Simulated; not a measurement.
# Ti: a line through a two-coordinate scan, part 2 of 2

One line of a two-coordinate grid on Ti (Im-3m, No. 229; 1 atom in the cell): total spin moment of the cell, held fixed is varied, at volume per atom = 20.36 Å³.

DFT PBE, scalar-relativistic, plane waves, PAW. Earlier steps stand in the parts before.

### Step 8. The run at (20.36 Å³, 0.6 μB)

This is Ti in the bcc structure; at room conditions it is hcp.

input.yaml reads:

```yaml
crystal:
  lattice:
    - [-1.7200903594, 1.7200903594, 1.7200903594]
    - [1.7200903594, -1.7200903594, 1.7200903594]
    - [1.7200903594, 1.7200903594, -1.7200903594]
  atoms:
    - { symbol: Ti, position: [0.0, 0.0, 0.0], spin: 0.6 }
basis:
  ecutwfc: 520.0
kpoints:
  mp_grid: { grid: [22, 22, 22] }
hamiltonian:
  xc: pbe
scf:
  occupations: { method: gaussian, width: 0.15 }
  lower_state_search: "off"
output:
  forces: true
  stress: true
  eigenvalues: true
  populations: true
magnetization:
  spin_polarized: true
  initial_magnetization: 0.6
  spin_locking: { lock_magnetization: hard }
```

The run is started by

```console
$ dft run input.yaml --threads 1 --pin off --max-ram 2048MiB --backend cpu --events-out ev --progress --plain --runs-dir out
```

The program printed (excerpt; [...] marks lines left out):

```text
[...]
SCF converged after 9 iterations
Stability checked in part: among states of this total moment the steps that led to this state did not find it unstable. No probe was made; neither looks for a lower state of another moment (fixed_total_moment; see scf.lower_state_search)
Magnetization: 0.6000 μB (6.3000 up, 5.7000 down)
Absolute magnetization: 0.6000 μB (∫|ρ↑−ρ↓|, with the PAW one-centre terms)
Spin contamination: 0.0015 ħ² per cell (⟨S²⟩ above its minimum at these occupations)
Per-site moments (μB) at R_I (Å): [(0.45382965706033657, 1.228954607137212)]
Free energy (F): -2499.430067 eV
[...]
E sigma→0 (E₀):  -2499.413699 eV
Entropy (-TS):   -0.032736 eV (-32.736 meV/atom)
Fermi energy:    10.838495 (↑ 10.826275, ↓ 10.850715) eV
[...]
--- Forces (eV/Å), atoms counted from 1 ---
  atom   1  Ti    -0.00000000    -0.00000000     0.00000000
[...]
--- Stress (GPa, compression-positive) ---
      -12.506757      -0.000000      -0.000000
       -0.000000     -12.506757       0.000000
       -0.000000       0.000000     -12.506757
  P = ⅓ Tr σ = -12.5068 GPa (-125.068 kbar)
--- Band table (eV; the first three rows and the last of 656) ---
  k-point 0 ↑: bands = ["-46.1751", "-22.1831", "-22.1831", "-22.1831", "5.0676", "11.4227", "11.4227", "11.4227", "13.0020", "13.0020", "26.9447"]
[...]
--- Löwdin populations: 1 site ---
  site symbol       q [e]    m [muB]
     0     Ti     11.8353     0.5599
  spilling = 0.013727 (of n_electrons = 12.000000)
```

It took 8.2 s on 1 thread of AMD EPYC 9R14 (Zen 4), shared host; peak memory 0.5 GiB.

### Step 9. The run at (20.36 Å³, 0.7 μB)

Changes to input.yaml since step 8:

```diff
@@ -6,3 +6,3 @@
   atoms:
-    - { symbol: Ti, position: [0.0, 0.0, 0.0], spin: 0.6 }
+    - { symbol: Ti, position: [0.0, 0.0, 0.0], spin: 0.7 }
 basis:
@@ -23,3 +23,3 @@
   spin_polarized: true
-  initial_magnetization: 0.6
+  initial_magnetization: 0.7
   spin_locking: { lock_magnetization: hard }
```

The run is started by

```console
$ dft run input.yaml --threads 1 --pin off --max-ram 2048MiB --backend cpu --events-out ev --progress --plain --runs-dir out
```

The program printed (excerpt; [...] marks lines left out):

```text
[...]
SCF converged after 9 iterations
Stability checked in part: among states of this total moment the steps that led to this state did not find it unstable. No probe was made; neither looks for a lower state of another moment (fixed_total_moment; see scf.lower_state_search)
Magnetization: 0.7000 μB (6.3500 up, 5.6500 down)
Absolute magnetization: 0.7000 μB (∫|ρ↑−ρ↓|, with the PAW one-centre terms)
Spin contamination: 0.0015 ħ² per cell (⟨S²⟩ above its minimum at these occupations)
Per-site moments (μB) at R_I (Å): [(0.5293458960839859, 1.228954607137212)]
Free energy (F): -2499.431356 eV
[...]
E sigma→0 (E₀):  -2499.415369 eV
Entropy (-TS):   -0.031973 eV (-31.973 meV/atom)
Fermi energy:    10.843173 (↑ 10.829778, ↓ 10.856568) eV
[...]
--- Forces (eV/Å), atoms counted from 1 ---
  atom   1  Ti    -0.00000000     0.00000000     0.00000000
[...]
--- Stress (GPa, compression-positive) ---
      -12.321974       0.000000       0.000000
        0.000000     -12.321974       0.000000
        0.000000       0.000000     -12.321974
  P = ⅓ Tr σ = -12.3220 GPa (-123.220 kbar)
--- Band table (eV; the first three rows and the last of 656) ---
  k-point 0 ↑: bands = ["-46.2010", "-22.2093", "-22.2093", "-22.2093", "5.0378", "11.3855", "11.3855", "11.3855", "12.9868", "12.9868", "26.9149"]
[...]
--- Löwdin populations: 1 site ---
  site symbol       q [e]    m [muB]
     0     Ti     11.8341     0.6531
  spilling = 0.013823 (of n_electrons = 12.000000)
```

It took 8.2 s on 1 thread of AMD EPYC 9R14 (Zen 4), shared host; peak memory 0.49 GiB.

### Step 10. The run at (20.36 Å³, 0.8 μB)

Changes to input.yaml since step 9:

```diff
@@ -6,3 +6,3 @@
   atoms:
-    - { symbol: Ti, position: [0.0, 0.0, 0.0], spin: 0.7 }
+    - { symbol: Ti, position: [0.0, 0.0, 0.0], spin: 0.8 }
 basis:
@@ -23,3 +23,3 @@
   spin_polarized: true
-  initial_magnetization: 0.7
+  initial_magnetization: 0.8
   spin_locking: { lock_magnetization: hard }
```

The run is started by

```console
$ dft run input.yaml --threads 1 --pin off --max-ram 2048MiB --backend cpu --events-out ev --progress --plain --runs-dir out
```

The program printed (excerpt; [...] marks lines left out):

```text
[...]
SCF converged after 8 iterations
Stability checked in part: among states of this total moment the steps that led to this state did not find it unstable. No probe was made; neither looks for a lower state of another moment (fixed_total_moment; see scf.lower_state_search)
Magnetization: 0.8000 μB (6.4000 up, 5.6000 down)
Absolute magnetization: 0.8000 μB (∫|ρ↑−ρ↓|)
Spin contamination: 0.0017 ħ² per cell (⟨S²⟩ above its minimum at these occupations)
Per-site moments (μB) at R_I (Å): [(0.6046638979999052, 1.228954607137212)]
Free energy (F): -2499.432707 eV
[...]
E sigma→0 (E₀):  -2499.417270 eV
Entropy (-TS):   -0.030875 eV (-30.875 meV/atom)
Fermi energy:    10.849035 (↑ 10.835641, ↓ 10.862429) eV
[...]
--- Forces (eV/Å), atoms counted from 1 ---
  atom   1  Ti    -0.00000000     0.00000000    -0.00000000
[...]
--- Stress (GPa, compression-positive) ---
      -12.115684       0.000000      -0.000000
        0.000000     -12.115684       0.000000
        0.000000      -0.000000     -12.115684
  P = ⅓ Tr σ = -12.1157 GPa (-121.157 kbar)
--- Band table (eV; the first three rows and the last of 656) ---
  k-point 0 ↑: bands = ["-46.2250", "-22.2336", "-22.2336", "-22.2336", "5.0081", "11.3500", "11.3500", "11.3500", "12.9727", "12.9727", "26.8850"]
[...]
--- Löwdin populations: 1 site ---
  site symbol       q [e]    m [muB]
     0     Ti     11.8328     0.7462
  spilling = 0.013929 (of n_electrons = 12.000000)
```

Wall time 7.9 s (1 thread of AMD EPYC 9R14 (Zen 4), shared host); peak memory 0.5 GiB.

### Step 11. Point (20.36 Å³, 0.9 μB)

Changes to input.yaml since step 10:

```diff
@@ -6,3 +6,3 @@
   atoms:
-    - { symbol: Ti, position: [0.0, 0.0, 0.0], spin: 0.8 }
+    - { symbol: Ti, position: [0.0, 0.0, 0.0], spin: 0.9 }
 basis:
@@ -23,3 +23,3 @@
   spin_polarized: true
-  initial_magnetization: 0.8
+  initial_magnetization: 0.9
   spin_locking: { lock_magnetization: hard }
```

The run is started by

```console
$ dft run input.yaml --threads 1 --pin off --max-ram 2048MiB --backend cpu --events-out ev --progress --plain --runs-dir out
```

The program printed (excerpt; [...] marks lines left out):

```text
[...]
SCF converged after 8 iterations
Stability checked in part: among states of this total moment the steps that led to this state did not find it unstable. No probe was made; neither looks for a lower state of another moment (fixed_total_moment; see scf.lower_state_search)
Magnetization: 0.9000 μB (6.4500 up, 5.5500 down)
Absolute magnetization: 0.9000 μB (∫|ρ↑−ρ↓|)
Spin contamination: 0.0019 ħ² per cell (⟨S²⟩ above its minimum at these occupations)
Per-site moments (μB) at R_I (Å): [(0.6797524495449982, 1.228954607137212)]
Free energy (F): -2499.433979 eV
[...]
E sigma→0 (E₀):  -2499.419223 eV
Entropy (-TS):   -0.029511 eV (-29.511 meV/atom)
Fermi energy:    10.856313 (↑ 10.844608, ↓ 10.868018) eV
[...]
--- Forces (eV/Å), atoms counted from 1 ---
  atom   1  Ti    -0.00000000     0.00000000    -0.00000000
[...]
--- Stress (GPa, compression-positive) ---
      -11.888172       0.000000       0.000000
       -0.000000     -11.888172       0.000000
        0.000000       0.000000     -11.888172
  P = ⅓ Tr σ = -11.8882 GPa (-118.882 kbar)
--- Band table (eV; the first three rows and the last of 656) ---
  k-point 0 ↑: bands = ["-46.2467", "-22.2557", "-22.2557", "-22.2557", "4.9785", "11.3164", "11.3164", "11.3164", "12.9599", "12.9599", "26.8549"]
[...]
--- Löwdin populations: 1 site ---
  site symbol       q [e]    m [muB]
     0     Ti     11.8314     0.8392
  spilling = 0.014046 (of n_electrons = 12.000000)
```

It took 7.9 s on 1 thread of AMD EPYC 9R14 (Zen 4), shared host; peak memory 0.5 GiB.

### Step 12. Point (20.36 Å³, 1.0 μB)

Changes to input.yaml since step 11:

```diff
@@ -6,3 +6,3 @@
   atoms:
-    - { symbol: Ti, position: [0.0, 0.0, 0.0], spin: 0.9 }
+    - { symbol: Ti, position: [0.0, 0.0, 0.0], spin: 1.0 }
 basis:
@@ -23,3 +23,3 @@
   spin_polarized: true
-  initial_magnetization: 0.9
+  initial_magnetization: 1.0
   spin_locking: { lock_magnetization: hard }
```

The run is started by

```console
$ dft run input.yaml --threads 1 --pin off --max-ram 2048MiB --backend cpu --events-out ev --progress --plain --runs-dir out
```

The program printed (excerpt; [...] marks lines left out):

```text
Warning: output.stress: scf.convergence.dr2_threshold = 1e-7 eV (the SCF's general default) is looser than the 1e-10 eV advised for a printed stress (1e-10 eV for each atom of the cell: 1). What an SCF threshold leaves in a stress goes as its square root, and in the free energy as the [...]
Warning: RAYON_NUM_THREADS=1 ignored (pool sized by the plan → 1); use --threads N
[...]
[... 3 set-up lines as earlier in the session ...]
[...]
Crystal: 1 atoms, lattice volume = 20.357 Å³
Basis set: ecut = 520 eV, 555 PW (Γ), exchange–correlation on 48×48×48 points (8 copies of the dense FFT grid, shifted against one another)
Bands: 11, of which v1, the nominal top of the filled ones, is band 6 counted from 1 (5 counted from 0)
[... 2 set-up lines as earlier in the session ...]
Magnetic group: BNS 229.140 (UNI 1642), of the structure as read, at distance tolerance 2.7e-5 Å
k-points: 328 of 10648
[...]
Magnetization: 1.0000 μB (6.5000 up, 5.5000 down)
Absolute magnetization: 1.0000 μB (∫|ρ↑−ρ↓|, with the PAW one-centre terms)
Spin contamination: 0.0022 ħ² per cell (⟨S²⟩ above its minimum at these occupations)
Per-site moments (μB) at R_I (Å): [(0.7545868165586705, 1.228954607137212)]
Free energy (F): -2499.434975 eV
[...]
E sigma→0 (E₀):  -2499.420981 eV
Entropy (-TS):   -0.027988 eV (-27.988 meV/atom)
Fermi energy:    10.865256 (↑ 10.857430, ↓ 10.873082) eV
[...]
--- Forces (eV/Å), atoms counted from 1 ---
  atom   1  Ti    -0.00000000     0.00000000     0.00000000
[...]
--- Stress (GPa, compression-positive) ---
      -11.638853      -0.000000       0.000000
        0.000000     -11.638853       0.000000
        0.000000       0.000000     -11.638853
  P = ⅓ Tr σ = -11.6389 GPa (-116.389 kbar)
--- Band table (eV; the first three rows and the last of 656) ---
  k-point 0 ↑: bands = ["-46.2657", "-22.2753", "-22.2753", "-22.2753", "4.9491", "11.2850", "11.2850", "11.2850", "12.9488", "12.9488", "26.8247"]
[...]
--- Löwdin populations: 1 site ---
  site symbol       q [e]    m [muB]
     0     Ti     11.8299     0.9319
  spilling = 0.014175 (of n_electrons = 12.000000)
```

Wall time 8 s (1 thread of AMD EPYC 9R14 (Zen 4), shared host); peak memory 0.5 GiB.

### Step 13. The line in numbers

This closing draws on all 2 parts.

| total spin moment of the cell, held fixed (μB) | step | energy (meV/atom) | pressure (GPa) | absolute magnetic moment (μB per cell) |
| --- | --- | --- | --- | --- |
| 0.0 | 3 | 9 | −13.06 | 0.00 |
| 0.1 | 4 | 8 | −13.04 | 0.10 |
| 0.2 | 5 | 8 | −12.99 | 0.20 |
| 0.3 | – | 8 | −12.91 | 0.30 |
| 0.4 | 6 | 7 | −12.81 | 0.40 |
| 0.5 | 7 | 6 | −12.67 | 0.50 |
| 0.6 | 8 | 4.9 | −12.51 | 0.60 |
| 0.7 | 9 | 3.6 | −12.32 | 0.70 |
| 0.8 | 10 | 2.3 | −12.12 | 0.80 |
| 0.9 | 11 | 1.0 | −11.89 | 0.90 |
| 1.0 | 12 | 0 | −11.64 | 1.00 |

Energies count from the lowest point of the line. Rows without a step come from runs not printed here or follow by symmetry.

What this shows: The energy is lowest at the end of the line, 1.0 μB, so the minimum along this coordinate may lie outside the range. The highest point computed, at 0.0 μB, lies 9 meV/atom above the lowest. This is one cut through a surface in two coordinates; the map's lowest point lies off it.
